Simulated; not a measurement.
# GaP (zinc blende): energy and pressure against volume, part 2 of 2

The task, for GaP (zinc blende): map energy and pressure against volume.

DFT r2SCAN, scalar-relativistic, plane waves, PAW. Earlier steps stand in the parts before.

### 5 Volume × 0.92

input.yaml

```yaml
crystal:
  lattice:
    - [0.0, 2.6503045514, 2.6503045514]
    - [2.6503045514, 0.0, 2.6503045514]
    - [2.6503045514, 2.6503045514, 0.0]
  atoms:
    - { symbol: Ga, position: [0.0, 0.0, 0.0] }
    - { symbol: P, position: [0.25, 0.25, 0.25] }
scf:
  occupations: { method: fixed }
output:
  forces: true
  stress: true
  eigenvalues: true
  write_density: true
  write_potential: true
  elf: true
  volumetric_format: npy
hamiltonian:
  xc: r2scan
basis:
  ecutwfc: 500
kpoints:
  mp_grid: { grid: [10, 10, 10] }
```

Launch:

```console
dft run input.yaml --threads 2 --pin off --max-ram 6144MiB --backend cpu --events-out ev --progress --plain --runs-dir out
```

Standard output (excerpt; [...] marks lines left out):

```text
[...]
SCF converged after 7 iterations
Free energy (F): -4550.400532 eV
[...]
E sigma→0 (E₀):  -4550.400532 eV
Fermi energy:    8.012383 eV
[...]
--- Forces (eV/Å), atoms counted from 1 ---
  atom   1  Ga     0.00000000    -0.00000000     0.00000000
  atom   2  P     -0.00000000     0.00000000    -0.00000000
[...]
--- Stress (GPa, compression-positive) ---
        8.869399      -0.000000      -0.000000
        0.000000       8.869399       0.000000
       -0.000000       0.000000       8.869399
  P = ⅓ Tr σ = 8.8694 GPa (88.694 kbar)
--- Band table (eV; the first three rows and the last of 47) ---
  k-point 0: bands = ["-7.1401", "-7.1401", "-7.1401", "-6.9969", "-6.9969", "-5.6996", "8.0124", "8.0124", "8.0124", "11.1297", "12.1457", "12.1457", "12.1457"]
[...]
```

It took 4.5 s on 2 threads of Arm Neoverse V1, shared host; peak memory 0.44 GiB.

Axes a, b and c in the maps are those of this run's conventional cell (a, b, c = 5.301, 5.301, 5.301 Å).

Density in a lattice plane of the grid's cell (edges 5.30 and 5.30 Å, at 0.000 of the third edge), which holds Ga.

Values in e/Å³, 12 rows by 12 columns:
```
 8.04  1.90  0.39  0.17  0.08  0.04  0.03  0.04  0.08  0.17  0.39  1.90
 0.51  0.39  0.27  0.19  0.13  0.08  0.07  0.08  0.13  0.19  0.27  0.39
 0.16  0.17  0.19  0.21  0.19  0.17  0.16  0.17  0.19  0.21  0.19  0.17
 0.07  0.08  0.13  0.19  0.27  0.39  0.51  0.39  0.27  0.19  0.13  0.08
 0.03  0.04  0.08  0.17  0.39  1.90  8.05  1.90  0.39  0.17  0.08  0.04
 0.02  0.03  0.07  0.16  0.51  8.04 52.50  8.05  0.51  0.16  0.07  0.03
 0.03  0.04  0.08  0.17  0.39  1.90  8.04  1.90  0.39  0.17  0.08  0.04
 0.07  0.08  0.13  0.19  0.27  0.39  0.51  0.39  0.27  0.19  0.13  0.08
 0.16  0.17  0.19  0.21  0.19  0.17  0.16  0.17  0.19  0.21  0.19  0.17
 0.51  0.39  0.27  0.19  0.13  0.08  0.07  0.08  0.13  0.19  0.27  0.39
 8.05  1.90  0.39  0.17  0.08  0.04  0.03  0.04  0.08  0.17  0.39  1.90
52.50  8.05  0.51  0.16  0.07  0.03  0.02  0.03  0.07  0.16  0.51  8.04
```
Columns run along the first of these edges and rows up along the second, over one cell in 12 and 12 even steps from the bottom left corner. Atoms in the plane (fractional): Ga at (0.00, 0.00), Ga at (0.50, 0.50).

ELF in the same plane.

Ten even steps from '0' (0.01) to '9' (0.60):
```
001344431000000013444310
113456653100000135665432
334578875321012357887543
445799987542224578999754
345799999754345799999754
224578999754445799987542
012357887543334578875321
000135665431123456653100
000013444310001344431000
000012343200600234321000
000013444310001344431000
000135665432113456653100
012357887543334578875321
224578999754445799987542
345799999754345799999754
445799987542224578999754
334578875321012357887543
123456653100000135665431
001344431000000013444310
600234321000000012343200
```
Columns run along the first of these edges and rows up along the second, over one cell in 24 and 20 even steps from the bottom left corner. Atoms in the plane (fractional): Ga at (0.00, 0.00), Ga at (0.50, 0.50).

Both are smooth fields of the valence electrons: close to the nuclei they are not physical.

Outside the cores ELF peaks at 0.92 on the P–Ga line, 0.9 Å from P.

### 6 Volume × 0.88

input.yaml

```yaml
crystal:
  lattice:
    - [0.0, 2.6113238221, 2.6113238221]
    - [2.6113238221, 0.0, 2.6113238221]
    - [2.6113238221, 2.6113238221, 0.0]
  atoms:
    - { symbol: Ga, position: [0.0, 0.0, 0.0] }
    - { symbol: P, position: [0.25, 0.25, 0.25] }
scf:
  occupations: { method: fixed }
output:
  forces: true
  stress: true
  eigenvalues: true
hamiltonian:
  xc: r2scan
basis:
  ecutwfc: 500
kpoints:
  mp_grid: { grid: [10, 10, 10] }
```

Launch:

```console
dft run input.yaml --threads 2 --pin off --max-ram 6144MiB --backend cpu --events-out ev --progress --plain --runs-dir out
```

Standard output (excerpt; [...] marks lines left out):

```text
Warning: RAYON_NUM_THREADS=2 ignored (pool sized by the plan → 2); use --threads N
[...]
Pseudopotentials: kind: paw
Pseudopotential: Ga, paw, valence charge 13, recommended cutoff 500 eV (meta_gga), Ga.paw
Pseudopotential: P, paw, valence charge 5, recommended cutoff 500 eV (meta_gga), P.paw
Functional definition: r2SCAN
[...]
Crystal: 2 atoms, lattice volume = 35.613 Å³
Basis set: ecut = 500 eV, 893 PW (Γ), exchange–correlation on 108×108×108 points (64 copies of the dense FFT grid, shifted against one another)
Bands: 13, of which v1, the nominal top of the filled ones, is band 9 counted from 1 (8 counted from 0)
Symmetry: 24 space group operations
Space group: F-43m (ITA 216), of the structure as read, at distance tolerance 3.3e-5 Å
k-points: 47 of 1000 (time reversal used)
[...]
SCF iter   1: F=—  HF=-4550.264691 eV  |F-HF|=—  |Δ(HF+E_count)|=         —  Δρ=8.86e-3  dr2=1.81e-2  dr2_τ=1.26e-2  ethr=1.77e-3  ⟨swp⟩=5.1  Hψ=3334  notcnv=0  defer=87
[...]
SCF iter   7: F=-4550.281494 eV  HF=-4550.281494 eV  |F-HF|=6.09e-11  |Δ(HF+E_count)|=   7.53e-8  Δρ=1.10e-6  dr2=4.16e-10  dr2_τ=8.79e-12  ethr=4.25e-10  ⟨swp⟩=5.4  Hψ=2660  notcnv=0
[...]
SCF converged after 7 iterations
Free energy (F): -4550.281494 eV
[...]
E sigma→0 (E₀):  -4550.281494 eV
Fermi energy:    8.646985 eV
[...]
--- Forces (eV/Å), atoms counted from 1 ---
  atom   1  Ga     0.00000000    -0.00000000     0.00000000
  atom   2  P     -0.00000000     0.00000000     0.00000000
[...]
--- Stress (GPa, compression-positive) ---
       14.910450       0.000000      -0.000000
        0.000000      14.910450       0.000000
       -0.000000       0.000000      14.910450
  P = ⅓ Tr σ = 14.9104 GPa (149.104 kbar)
--- Band table (eV; the first three rows and the last of 47) ---
  k-point 0: bands = ["-6.6210", "-6.6210", "-6.6210", "-6.4589", "-6.4589", "-5.4593", "8.6470", "8.6470", "8.6470", "12.1704", "12.7457", "12.7457", "12.7457"]
[...]
```

Run time: 3.4 s. Hardware: 2 threads of Arm Neoverse V1, shared host; peak memory 0.4 GiB.

### 7 Volume × 0.84

Changes to input.yaml since step 6:

```diff
@@ -2,5 +2,5 @@
   lattice:
-    - [0.0, 2.6113238221, 2.6113238221]
-    - [2.6113238221, 0.0, 2.6113238221]
-    - [2.6113238221, 2.6113238221, 0.0]
+    - [0.0, 2.5711432193, 2.5711432193]
+    - [2.5711432193, 0.0, 2.5711432193]
+    - [2.5711432193, 2.5711432193, 0.0]
   atoms:
```

Launch:

```console
dft run input.yaml --threads 2 --pin off --max-ram 6144MiB --backend cpu --events-out ev --progress --plain --runs-dir out
```

Standard output (excerpt; [...] marks lines left out):

```text
Warning: RAYON_NUM_THREADS=2 ignored (pool sized by the plan → 2); use --threads N
[...]
Pseudopotentials: kind: paw
Pseudopotential: Ga, paw, valence charge 13, recommended cutoff 500 eV (meta_gga), Ga.paw
Pseudopotential: P, paw, valence charge 5, recommended cutoff 500 eV (meta_gga), P.paw
Functional definition: r2SCAN
[...]
Crystal: 2 atoms, lattice volume = 33.995 Å³
Basis set: ecut = 500 eV, 869 PW (Γ), exchange–correlation on 108×108×108 points (64 copies of the dense FFT grid, shifted against one another)
Bands: 13, of which v1, the nominal top of the filled ones, is band 9 counted from 1 (8 counted from 0)
Symmetry: 24 space group operations
Space group: F-43m (ITA 216), of the structure as read, at distance tolerance 3.2e-5 Å
k-points: 47 of 1000 (time reversal used)
[...]
SCF iter   1: F=—  HF=-4550.074013 eV  |F-HF|=—  |Δ(HF+E_count)|=         —  Δρ=8.70e-3  dr2=1.75e-2  dr2_τ=1.53e-2  ethr=1.77e-3  ⟨swp⟩=5.5  Hψ=3437  notcnv=0  defer=85
[...]
SCF iter   7: F=-4550.094312 eV  HF=-4550.094312 eV  |F-HF|=1.48e-9  |Δ(HF+E_count)|=   6.00e-8  Δρ=1.72e-6  dr2=1.25e-9  dr2_τ=1.17e-11  ethr=4.76e-10  ⟨swp⟩=5.4  Hψ=2778  notcnv=0
[...]
SCF converged after 7 iterations
Free energy (F): -4550.094312 eV
[...]
E sigma→0 (E₀):  -4550.094312 eV
Fermi energy:    9.345043 eV
[...]
--- Forces (eV/Å), atoms counted from 1 ---
  atom   1  Ga     0.00000000    -0.00000000     0.00000000
  atom   2  P     -0.00000000     0.00000000     0.00000000
[...]
--- Stress (GPa, compression-positive) ---
       22.412221      -0.000000      -0.000000
       -0.000000      22.412221       0.000000
        0.000000       0.000000      22.412221
  P = ⅓ Tr σ = 22.4122 GPa (224.122 kbar)
--- Band table (eV; the first three rows and the last of 47) ---
  k-point 0: bands = ["-6.0670", "-6.0670", "-6.0670", "-5.8832", "-5.8832", "-5.1972", "9.3450", "9.3450", "9.3450", "13.2957", "13.3968", "13.3968", "13.3968"]
[...]
```

Run time: 3.4 s. Hardware: 2 threads of Arm Neoverse V1, shared host; peak memory 0.4 GiB.

### 8 Volume × 0.8

input.yaml

```yaml
crystal:
  lattice:
    - [0.0, 2.5296659143, 2.5296659143]
    - [2.5296659143, 0.0, 2.5296659143]
    - [2.5296659143, 2.5296659143, 0.0]
  atoms:
    - { symbol: Ga, position: [0.0, 0.0, 0.0] }
    - { symbol: P, position: [0.25, 0.25, 0.25] }
scf:
  occupations: { method: fixed }
output:
  forces: true
  stress: true
  eigenvalues: true
  write_density: true
  write_potential: true
  elf: true
  volumetric_format: npy
hamiltonian:
  xc: r2scan
basis:
  ecutwfc: 500
kpoints:
  mp_grid: { grid: [10, 10, 10] }
```

Launch:

```console
dft run input.yaml --threads 2 --pin off --max-ram 6144MiB --backend cpu --events-out ev --progress --plain --runs-dir out
```

Standard output (excerpt; [...] marks lines left out):

```text
[...]
SCF converged after 7 iterations
Free energy (F): -4549.822410 eV
[...]
E sigma→0 (E₀):  -4549.822410 eV
Fermi energy:    10.116289 eV
[...]
--- Forces (eV/Å), atoms counted from 1 ---
  atom   1  Ga     0.00000000    -0.00000000    -0.00000000
  atom   2  P     -0.00000000     0.00000000     0.00000000
[...]
--- Stress (GPa, compression-positive) ---
       31.754117       0.000000      -0.000000
       -0.000000      31.754117       0.000000
       -0.000000       0.000000      31.754117
  P = ⅓ Tr σ = 31.7541 GPa (317.541 kbar)
--- Band table (eV; the first three rows and the last of 47) ---
  k-point 0: bands = ["-5.4747", "-5.4747", "-5.4747", "-5.2657", "-5.2657", "-4.9095", "10.1163", "10.1163", "10.1163", "14.1063", "14.1063", "14.1063", "14.5149"]
[...]
```

It took 4 s on 2 threads of Arm Neoverse V1, shared host; peak memory 0.4 GiB.

The maps below are laid out on this run's own conventional cell (a, b, c = 5.059, 5.059, 5.059 Å).

Density in a lattice plane of the grid's cell (edges 5.06 and 5.06 Å, at 0.000 of the third edge), which holds Ga.

Ten even steps from ' ' (0.03 e/Å³) to '@' (52.31 e/Å³):
```
++--                                          --
..                                              
                                                
                                                
                                                
                                                
                                                
                        ..                      
                      --++--                    
                    ..**@@**..                  
                      --++--                    
                        ..                      
                                                
                                                
                                                
                                                
                                                
..                                              
++--                                          --
@@**..                                      ..**
```
Columns run along the first of these edges and rows up along the second, over one cell in 24 and 20 even steps from the bottom left corner. Atoms in the plane (fractional): Ga at (0.00, 0.00), Ga at (0.50, 0.50).

ELF in the same plane.

Ten even steps from ' ' (0.01) to '@' (0.62):
```
    ..::======--::..          ..::--======::..  
....::==++****++--::..      ..::--++****++==::..
----==++##%%%%##++==::......::--++##%%%%##++==--
====++##@@@@@@%%##**==--::--==**##%%@@@@@@##++==
====**##@@@@@@@@@@##**======**##@@@@@@@@@@##**==
::--==**##%%@@@@@@##++======++##@@@@@@%%##**==--
....::--++##%%%%##++==------==++##%%%%##++--::..
    ..::--++****++==::......::==++****++--::..  
      ..::--======::..      ..::======--::..    
        ..::====--::    **    ::--====::..      
      ..::--======::..      ..::======--::..    
    ..::--++****++==::......::==++****++--::..  
....::--++##%%%%##++==------==++##%%%%##++==::..
::--==**##%%@@@@@@##++======++##@@@@@@%%##**==--
====**##@@@@@@@@@@##**======**##@@@@@@@@@@##**==
====++##@@@@@@%%##**==--::--==**##%%@@@@@@##++==
----==++##%%%%##++--::......::--++##%%%%##++==--
....::==++****++--::..      ..::--++****++==::..
    ..::======--::..          ..::--======::..  
**    ::--====::..              ..::====--::    
```
Columns run along the first of these edges and rows up along the second, over one cell in 24 and 20 even steps from the bottom left corner. Atoms in the plane (fractional): Ga at (0.00, 0.00), Ga at (0.50, 0.50).

Both are smooth fields of the valence electrons: close to the nuclei they are not physical.

The highest ELF values outside the cores: 0.91 on the P–Ga line, 0.8 Å from P.

### 9 Energy and pressure against volume

volume (Å³/atom), energy (meV/atom) and a bar:
```
    16.19      331.0 ##############################
    17.00      195.1 ##################
    17.81      101.5 #########
    18.62       42.0 ####
    19.43        9.9 #
    20.23        0.0 
    21.04        7.9 #
```

### 10 Summary of results

The summary covers parts 1 to 2.

| step | volume (Å³/atom) | pressure (GPa) | energy above the lowest (meV/atom) | gap on the mesh (eV) | time |
| --- | --- | --- | --- | --- | --- |
| 2 | 21.04 | -3.1 | 7.9 | 1.91 | 4.6 s |
| 3 | 20.23 | 0.1 | 0.0 | 1.86 | 3.6 s |
| 4 | 19.43 | 4.0 | 9.9 | 1.79 | 3.1 s |
| 5 | 18.62 | 8.9 | 42.0 | 1.70 | 4.5 s |
| 6 | 17.81 | 14.9 | 101.5 | 1.61 | 3.4 s |
| 7 | 17.00 | 22.4 | 195.1 | 1.49 | 3.4 s |
| 8 | 16.19 | 31.8 | 331.0 | 1.35 | 4 s |

In words: Against the measured gap of GaP, 2.34 eV (indirect; 10 K; quoted in “Stacking defects in GaP nanowires: Electronic structure and optical properties”, 2018, arxiv:1810.01194), the calculated 1.86 eV is off by -0.48 eV. It is a Kohn-Sham gap, without temperature or zero-point motion. Semilocal functionals usually fall short of measured gaps.
